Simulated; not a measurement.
# Al: energy landscapes

This session takes Al and sets out to measure how stiffly atom 1 (Al) is held and see how energy and stress answer to the strain pattern (0, 0, 0, 0, 0, 1).

Computed with an electronic-structure code (DFT r2SCAN, scalar-relativistic, plane waves, PAW, unless a step's input says otherwise).

2 further runs of the same task are left out: 2 set aside as unsound or not needed. Runs told in other sessions of the task aren't counted.

## Step 1: The starting structure

Symmetry: P6_3/mmc, No. 194, hexagonal system. Conventional cell: a = 2.808 Å, b = 2.808 Å, c = 4.689 Å, α = 90.00°, β = 90.00°, γ = 120.00°. Around Al (site symmetry -6m2) lie 12 Al at 2.81 to 2.85 Å.

Coordinates:

```
CELL_PARAMETERS angstrom
1.40404 -2.43187 -4.68908
1.40404 -2.43187 4.68908
-5.61617 0.00000 0.00000
ATOMIC_POSITIONS crystal
Al 0.95833 0.70833 0.16667
Al 0.45833 0.20833 0.16667
Al 0.95833 0.70833 0.66667
Al 0.45833 0.20833 0.66667
Al 0.04167 0.29167 0.33333
Al 0.54167 0.79167 0.33333
Al 0.04167 0.29167 0.83333
Al 0.54167 0.79167 0.83333
```

It goes back to an entry of the Materials Project, which need not be the stable form.

It is built from the cell relaxed beforehand with the same method (16.01 Å³/atom).

## Step 2: The reference: the undisturbed cell on the scan's mesh

Input file input.yaml:

```yaml
crystal:
  lattice:
    - [1.4040431969, -2.431874153, -4.6890806101]
    - [1.4040431969, -2.431874153, 4.6890806101]
    - [-5.6161727875, 1.0e-10, 0.0]
  atoms:
    - { symbol: Al, position: [0.9583333333, 0.7083333333, 0.1666666667] }
    - { symbol: Al, position: [0.4583333333, 0.2083333333, 0.1666666667] }
    - { symbol: Al, position: [0.9583333333, 0.7083333333, 0.6666666667] }
    - { symbol: Al, position: [0.4583333333, 0.2083333333, 0.6666666667] }
    - { symbol: Al, position: [0.0416666667, 0.2916666667, 0.3333333333] }
    - { symbol: Al, position: [0.5416666667, 0.7916666667, 0.3333333333] }
    - { symbol: Al, position: [0.0416666667, 0.2916666667, 0.8333333333] }
    - { symbol: Al, position: [0.5416666667, 0.7916666667, 0.8333333333] }
basis:
  ecutwfc: 500
kpoints:
  mp_grid: { grid: [14, 14, 14] }
hamiltonian:
  xc: r2scan
scf:
  occupations: { method: gaussian, width: 0.15 }
output:
  forces: true
  stress: true
  eigenvalues: true
  write_density: true
  write_potential: true
  elf: true
  volumetric_format: npy
```

Launch:

```bash
$ dft run input.yaml --threads 1 --pin off --max-ram 2560MiB --backend cpu --events-out ev --progress --plain --runs-dir out
```

What it wrote:

```text
Warning: RAYON_NUM_THREADS=1 ignored (pool sized by the plan → 1); use --threads N
Engine: dft, x86_64-unknown-linux-gnu
Pseudopotentials: kind: paw
Pseudopotential: Al, paw, valence charge 3, recommended cutoff 500 eV (meta_gga), Al.paw
Functional definition: r2SCAN
  parameter k0 = 0.174
  parameter k1 = 0.065
  parameter a1 = 4.9479
  exchange = r2scan_x(k0 = k0, k1 = k1, a1 = a1)
  correlation = r2scan_c
Crystal: 8 atoms, lattice volume = 128.085 Å³
Basis set: ecut = 500 eV, 3203 PW (Γ), exchange–correlation on 160×160×180 points (64 copies of the dense FFT grid, shifted against one another)
Bands: 20, of which v1, the nominal top of the filled ones, is band 12 counted from 1 (11 counted from 0)
Symmetry: 32 space group operations
Space group: P63/mmc (ITA 194), of the structure as read, at distance tolerance 5.0e-5 Å
k-points: 428 of 2744
Non-local potential: Al, projectors of the file, l = 0: 2, l = 1: 2, l = 2: 1
PAW form: soft (Blöchl's): semilocal exchange-correlation on the pseudo side does not see the compensation charge
PAW frozen core: Al, regenerated for the run's functional (the file was generated under x = pbe(κ = 0.804, μ = 0.2195149727645171), c = pbe(β = 0.06672455060314922))
PAW one-centre angular grid: Al, 302 points (default); XC on 160 Gauss nodes
Initial density: superposition of atomic densities (neutral atoms: chi_scale 0, normalization atom), corrected by the library's trained network
Initial wavefunctions: pseudopotential atomic-orbital guess
Functional: x = r2scan, c = r2scan; τ floored in thin density (d = 2e-4 eV/Å³)
SCF iter   1: F=—  HF=-4322.943988 eV  |F-HF|=—  |Δ(HF+E_count)|=         —  Δρ=3.74e-3  dr2=1.91e-2  dr2_τ=3.73e-2  ethr=1.77e-3  ⟨swp⟩=6.7  Hψ=49623  notcnv=0  defer=8
preconditioner: auto → Kerker (q_TF=auto, 2.064 Å⁻¹)  [metal: Δε(μ)=0.008 eV  Ē_g=7.297 eV  σ=0.150 eV  W_gap=0.03  n_scr=16 (ndim 8)  ℏωp=16.1 eV  f_vac=0.000  D(μ)=3.09/eV (n_scr^D=16)]
SCF iter   2: F=—  HF=-4322.995935 eV  |F-HF|=—  |Δ(HF+E_count)|=   5.19e-2  Δρ=3.13e-3  dr2=1.34e-2  dr2_τ=3.26e-5  ethr=7.96e-5  ⟨swp⟩=2.0  Hψ=17237  notcnv=0  defer=45
SCF iter   3: F=—  HF=-4322.992886 eV  |F-HF|=—  |Δ(HF+E_count)|=   3.05e-3  Δρ=3.12e-4  dr2=6.73e-5  dr2_τ=1.02e-5  ethr=5.60e-5  ⟨swp⟩=1.0  Hψ=7731  notcnv=0  defer=45
SCF iter   4: F=—  HF=-4322.993034 eV  |F-HF|=—  |Δ(HF+E_count)|=   1.48e-4  Δρ=1.86e-4  dr2=4.17e-5  dr2_τ=1.20e-6  ethr=2.80e-7  ⟨swp⟩=2.3  Hψ=13067  notcnv=0  defer=45
SCF iter   5: F=—  HF=-4322.993019 eV  |F-HF|=—  |Δ(HF+E_count)|=   1.49e-5  Δρ=2.60e-5  dr2=5.40e-7  dr2_τ=1.41e-8  ethr=1.74e-7  ⟨swp⟩=2.0  Hψ=12829  notcnv=0  defer=45
SCF iter   6: F=—  HF=-4322.993020 eV  |F-HF|=—  |Δ(HF+E_count)|=   3.88e-7  Δρ=9.56e-6  dr2=1.07e-7  dr2_τ=5.40e-10  ethr=4.17e-10  ⟨swp⟩=11.4  Hψ=50619  notcnv=0
SCF iter   7: F=-4322.993020 eV  HF=-4322.993020 eV  |F-HF|=9.91e-11  |Δ(HF+E_count)|=   1.99e-8  Δρ=3.34e-6  dr2=1.46e-8  dr2_τ=2.38e-11  ethr=4.17e-10  ⟨swp⟩=6.2  Hψ=37671  notcnv=0
SCF 1 converged in 7 iterations: F = -4322.993020 eV  dr2 = 1.46e-8
SCF converged after 7 iterations
Free energy (F): -4322.993020 eV
Harris-Foulkes:  -4322.993020 eV  (|F-HF|=9.91e-11)
Internal energy: -4322.958288 eV  (E = F + TS)
E sigma→0 (E₀):  -4322.975654 eV
Entropy (-TS):   -0.034732 eV (-4.342 meV/atom)
Fermi energy:    8.299925 eV
--- Per-component energies (eV) ---
  E_band       = 83.912186
  E_kinetic    = 187.314283
  E_local      = 85.812028  (includes V_loc(G=0)·N_el)
  E_nonlocal   = 77.250771
  E_hartree    = 0.941749
  E_xc         = -294.995884
  E_vxc        = -251.014626  (∫ρ·V_xc dr)
  E_paw        = -3784.808896  (= ΣΔE_a)
  E_vpaw       = -27.219673  (= ΣTr[D̂ρ^β])
  E_aug_tail   = -0.000006  (compensation charges beyond the density's cutoff)
  E_vtau       = 9.885904  (kinetic-family band-sum trace: ∫τ·v_τ [+ j·A + Jᵃ·Aᵃ] dr)
  E_ewald      = -593.991467
  E_core_change = -0.480864  (= ΣΔE_core)
  E_smearing   = -0.034732  (= −TS)
  E_closure    = 0.000000  (closes the sum)
  Σ components = -4322.993020   (vs F -4322.993020, Δ=0.00e0)
--- Forces (eV/Å), atoms counted from 1 ---
  atom   1  Al    -0.00030128    -0.00017394    -0.00000000
  atom   2  Al    -0.00030128    -0.00017394     0.00000000
  atom   3  Al    -0.00030128    -0.00017394     0.00000000
  atom   4  Al    -0.00030128    -0.00017394    -0.00000000
  atom   5  Al     0.00030128     0.00017394     0.00000000
  atom   6  Al     0.00030128     0.00017394     0.00000000
  atom   7  Al     0.00030128     0.00017394     0.00000000
  atom   8  Al     0.00030128     0.00017394     0.00000000
  max |Σ_I F_I| component: 6.94e-18 eV/Å
--- Stress (GPa, compression-positive) ---
        0.390286      -0.030189      -0.000000
       -0.030189       0.425145       0.000000
       -0.000000       0.000000      -0.642739
  P = ⅓ Tr σ = 0.0576 GPa (0.576 kbar)
--- Band table (eV; the first three rows and the last of 428) ---
  k-point 0: bands = ["-3.7716", "2.6933", "2.7151", "3.0256", "3.4247", "3.9761", "3.9761", "3.9761", "3.9761", "4.9574", "4.9574", "4.9574", "4.9574", "8.8885", "9.4186", "9.6621", "10.1976", "14.7429", "16.2586", "16.2586"]
  k-point 1: bands = ["-3.7377", "1.8353", "3.0573", "3.4574", "3.6225", "3.8310", "3.8310", "3.8310", "3.8310", "5.1647", "5.1647", "5.1647", "5.1647", "8.3350", "8.9274", "10.2787", "10.7465", "14.7714", "15.2475", "15.2475"]
  k-point 2: bands = ["-3.6361", "1.0225", "3.1525", "3.5551", "3.5639", "3.5639", "3.5639", "3.5639", "4.5731", "5.6180", "5.6180", "5.6180", "5.6180", "7.5773", "8.2534", "11.2257", "11.6030", "14.1865", "14.1865", "14.1865"]
  k-point 427: bands = ["-0.3650", "-0.3650", "-0.3650", "-0.3650", "1.1215", "1.1215", "6.7905", "6.7905", "7.3977", "7.3977", "7.6786", "7.6786", "9.0800", "9.0800", "11.8978", "11.8978", "11.8978", "11.8978", "13.4545", "13.4545"]
```

It took 2.5 min on 1 thread of Intel Xeon at 2.70GHz, shared host; peak memory 1.4 GiB.

Density in a lattice plane of the grid's cell (edges 5.47 and 5.62 Å, at 0.208 of the third edge), which holds Al.

Ten even steps from '0' (0.06 e/Å³) to '9' (0.22 e/Å³):
```
888998889999987654556899
556899888999987655568886
124799888999998776788852
014799889987678888899731
136898899632136898899632
578888997300015898899865
998878985100026887788888
988778985211257876667889
887778998655788765556788
988888999999987654456789
888999889999987654556899
556899888999987655568886
124799888999998776788852
014799889987678888899731
136898899632136898899732
578888997300015898899865
898878985100026887788888
988778985210257876667889
887778998655788765556788
998888999999997654456789
```
Columns run along the first of these edges and rows up along the second, over one cell in 24 and 20 even steps from the bottom left corner. Atoms in the plane (fractional): Al at (0.46, 0.17), Al at (0.46, 0.67).

ELF in the same plane.

Ten even steps from ' ' (0.03) to '@' (0.63):
```
######%%@@@@@@@@@@@@@@@@@@%%##**++==++**##%%@@%%
::::==##@@@@@@%%@@@@@@@@@@@@%%****++**##%%%%##==
    ::++%%@@@@%%@@@@@@@@@@%%%%########%%%%**--  
    ..**@@@@@@@@@@%%##++====**%%%%%%%%@@%%==..  
  ..==##@@@@@@@@%%==..    ..==##@@@@@@@@%%==..  
--++##%%%%@@@@%%++..  ....  ::##@@@@@@@@%%**==::
%%%%%%%%%%%%@@##--  ......  --##%%%%%%%%%%%%%%##
@@%%%%%%%%%%%%##--        ::**%%##****####%%@@@@
@@%%%%%%%%%%@@%%**--::::==##%%##**++++++**##%%@@
@@@@%%%%%%@@@@@@@@%%%%%%@@@@%%**++====++**##%%@@
######%%@@@@@@@@@@@@@@@@@@%%##**++==++++##%%@@%%
::::==##@@@@@@%%@@@@@@@@@@%%%%****++**##%%%%**==
    ..++%%@@%%%%@@@@@@@@@@%%%%########%%%%**::  
    ..**@@@@@@@@@@%%##++==++**%%%%%%%%@@%%==..  
  ..==##@@@@@@@@%%==..    ..==##@@@@@@@@%%==..  
::==##%%%%@@@@%%++    ....  ::##@@@@@@@@%%**--::
%%%%%%%%%%%%@@##--  ....    --##%%%%%%%%%%%%####
@@@@%%####%%%%##--        ::**%%##****####%%@@@@
@@%%%%%%%%%%@@%%**--::--==##%%##**++++****%%%%@@
@@@@%%%%%%@@@@@@@@%%%%@@@@@@%%**++====++**##%%@@
```
Columns run along the first of these edges and rows up along the second, over one cell in 24 and 20 even steps from the bottom left corner. Atoms in the plane (fractional): Al at (0.46, 0.17), Al at (0.46, 0.67).

Both are smooth fields of the valence electrons: close to the nuclei they are not physical.

Maxima of ELF outside the ion cores: 0.64 on the Al–Al line, 1.1 Å from Al; 0.60 beside Al, off the lines to its neighbours, 1.2 Å from Al.

The cell is repeated 4 times, 8 atoms in all. Reference values: F = -4322.9930 eV; pressure 0.06 GPa; largest force 0.000 eV/Å; gap on the mesh none (metal).

## Step 3: Next: a one-atom displacement scan

Atom 1 (Al) is moved by x along the Cartesian unit vector (-0.500, 0.866, 0.000); the cell and all other atoms stay fixed. Forces below are components along that vector, summed over the moved atoms. In a periodic cell its images move with it.

## Step 4: Point x = -0.600 Å

Input file input.yaml:

```yaml
crystal:
  lattice:
    - [1.4040431969, -2.431874153, -4.6890806101]
    - [1.4040431969, -2.431874153, 4.6890806101]
    - [-5.6161727874, 1.0e-10, 0.0]
  atoms:
    - { symbol: Al, position: [1.0651676532, 0.8151676532, 0.1666666667] }
    - { symbol: Al, position: [0.4583333334, 0.2083333334, 0.1666666667] }
    - { symbol: Al, position: [0.9583333334, 0.7083333334, 0.6666666667] }
    - { symbol: Al, position: [0.4583333334, 0.2083333334, 0.6666666667] }
    - { symbol: Al, position: [0.0416666666, 0.2916666666, 0.3333333333] }
    - { symbol: Al, position: [0.5416666666, 0.7916666667, 0.3333333333] }
    - { symbol: Al, position: [0.0416666666, 0.2916666666, 0.8333333333] }
    - { symbol: Al, position: [0.5416666666, 0.7916666667, 0.8333333333] }
basis:
  ecutwfc: 500
kpoints:
  mp_grid: { grid: [14, 14, 14] }
hamiltonian:
  xc: r2scan
scf:
  occupations: { method: gaussian, width: 0.15 }
output:
  forces: true
  stress: true
  eigenvalues: true
```

Launch:

```bash
$ dft run input.yaml --threads 1 --pin off --max-ram 2560MiB --backend cpu --events-out ev --progress --plain --runs-dir out
```

What it wrote (excerpt; [...] marks lines left out):

```text
Warning: RAYON_NUM_THREADS=1 ignored (pool sized by the plan → 1); use --threads N
[...]
[... 3 set-up lines as earlier in the session ...]
[...]
Crystal: 8 atoms, lattice volume = 128.085 Å³
Basis set: ecut = 500 eV, 3203 PW (Γ), exchange–correlation on 160×160×180 points (64 copies of the dense FFT grid, shifted against one another)
Bands: 20, of which v1, the nominal top of the filled ones, is band 12 counted from 1 (11 counted from 0)
Symmetry: 2 space group operations
Space group: Cm (ITA 8), of the structure as read, at distance tolerance 5.0e-5 Å
k-points: 744 of 2744 (time reversal used)
[...]
SCF iter   1: F=—  HF=-4321.679156 eV  |F-HF|=—  |Δ(HF+E_count)|=         —  Δρ=3.70e-3  dr2=1.98e-2  dr2_τ=4.34e-2  ethr=1.77e-3  ⟨swp⟩=7.0  Hψ=91469  notcnv=0  defer=14
[...]
Entropy (-TS):   -0.034785 eV (-4.348 meV/atom)
Fermi energy:    8.244566 eV
[...]
--- Forces (eV/Å), atoms counted from 1 ---
  atom   1  Al    -2.27679930     4.64433697     0.00000000
  atom   2  Al     1.93936648    -3.44735485     0.00000000
  atom   3  Al     0.88490441     0.15629711     0.00000000
  atom   4  Al    -0.54161088    -0.65251893     0.00000000
  atom   5  Al     0.01904095    -0.29911477     0.66085970
  atom   6  Al     0.01904095    -0.29911477    -0.66085970
  atom   7  Al    -0.02197198    -0.05126915     0.05733853
  atom   8  Al    -0.02197198    -0.05126915    -0.05733853
[...]
--- Stress (GPa, compression-positive) ---
        4.525284      -2.909850       0.000000
       -2.909850       7.989986       0.000000
        0.000000       0.000000       0.913380
  P = ⅓ Tr σ = 4.4762 GPa (44.762 kbar)
--- Band table (eV; the first three rows and the last of 744) ---
  k-point 0: bands = ["-3.8608", "2.3013", "2.5133", "2.8350", "3.1150", "3.8935", "4.0380", "4.0452", "4.4201", "4.8771", "4.9415", "5.0057", "5.0914", "8.8574", "9.3939", "9.6424", "10.2239", "14.6639", "15.6532", "15.7855"]
[...]
```

Run time: 4.1 min. Hardware: 1 thread of Intel Xeon at 2.70GHz, shared host; peak memory 2.3 GiB.

## Step 5: At x = 0.400 Å

input.yaml, as its differences from that of step 4:

```diff
@@ -6,3 +6,3 @@
   atoms:
-    - { symbol: Al, position: [1.0651676532, 0.8151676532, 0.1666666667] }
+    - { symbol: Al, position: [0.8871104534, 0.6371104534, 0.1666666667] }
     - { symbol: Al, position: [0.4583333334, 0.2083333334, 0.1666666667] }
```

Launch:

```bash
$ dft run input.yaml --threads 1 --pin off --max-ram 2560MiB --backend cpu --events-out ev --progress --plain --runs-dir out
```

What it wrote (excerpt; [...] marks lines left out):

```text
Warning: RAYON_NUM_THREADS=1 ignored (pool sized by the plan → 1); use --threads N
[...]
[... 3 set-up lines as earlier in the session ...]
[...]
Crystal: 8 atoms, lattice volume = 128.085 Å³
Basis set: ecut = 500 eV, 3203 PW (Γ), exchange–correlation on 160×160×180 points (64 copies of the dense FFT grid, shifted against one another)
Bands: 20, of which v1, the nominal top of the filled ones, is band 12 counted from 1 (11 counted from 0)
[... 2 set-up lines as earlier in the session ...]
k-points: 744 of 2744 (time reversal used)
[...]
SCF iter   1: F=—  HF=-4322.447166 eV  |F-HF|=—  |Δ(HF+E_count)|=         —  Δρ=3.74e-3  dr2=1.94e-2  dr2_τ=3.98e-2  ethr=1.77e-3  ⟨swp⟩=7.0  Hψ=90352  notcnv=0  defer=14
[...]
Entropy (-TS):   -0.035782 eV (-4.473 meV/atom)
Fermi energy:    8.273807 eV
[...]
--- Forces (eV/Å), atoms counted from 1 ---
  atom   1  Al     1.51241574    -2.27860431     0.00000000
  atom   2  Al    -0.92738363     1.56887300     0.00000000
  atom   3  Al    -0.58988027    -0.08216678     0.00000000
  atom   4  Al     0.37752054     0.48621733     0.00000000
  atom   5  Al    -0.15951831     0.14382130    -0.46124429
  atom   6  Al    -0.15951831     0.14382130     0.46124429
  atom   7  Al    -0.02681950     0.00901956     0.02823912
  atom   8  Al    -0.02681950     0.00901956    -0.02823912
[...]
--- Stress (GPa, compression-positive) ---
        2.297541      -1.162218       0.000000
       -1.162218       3.426028       0.000000
        0.000000       0.000000       0.106854
  P = ⅓ Tr σ = 1.9435 GPa (19.435 kbar)
--- Band table (eV; the first three rows and the last of 744) ---
  k-point 0: bands = ["-3.8133", "2.5194", "2.6117", "2.9376", "3.2061", "3.9318", "4.0029", "4.0122", "4.2690", "4.9100", "4.9376", "4.9918", "5.0167", "8.8749", "9.4068", "9.6530", "10.2058", "14.7453", "15.8147", "15.9738"]
[...]
```

Wall time 4.8 min (1 thread of Intel Xeon at 2.70GHz, shared host); peak memory 2.3 GiB.

[end of part 1 of 2]
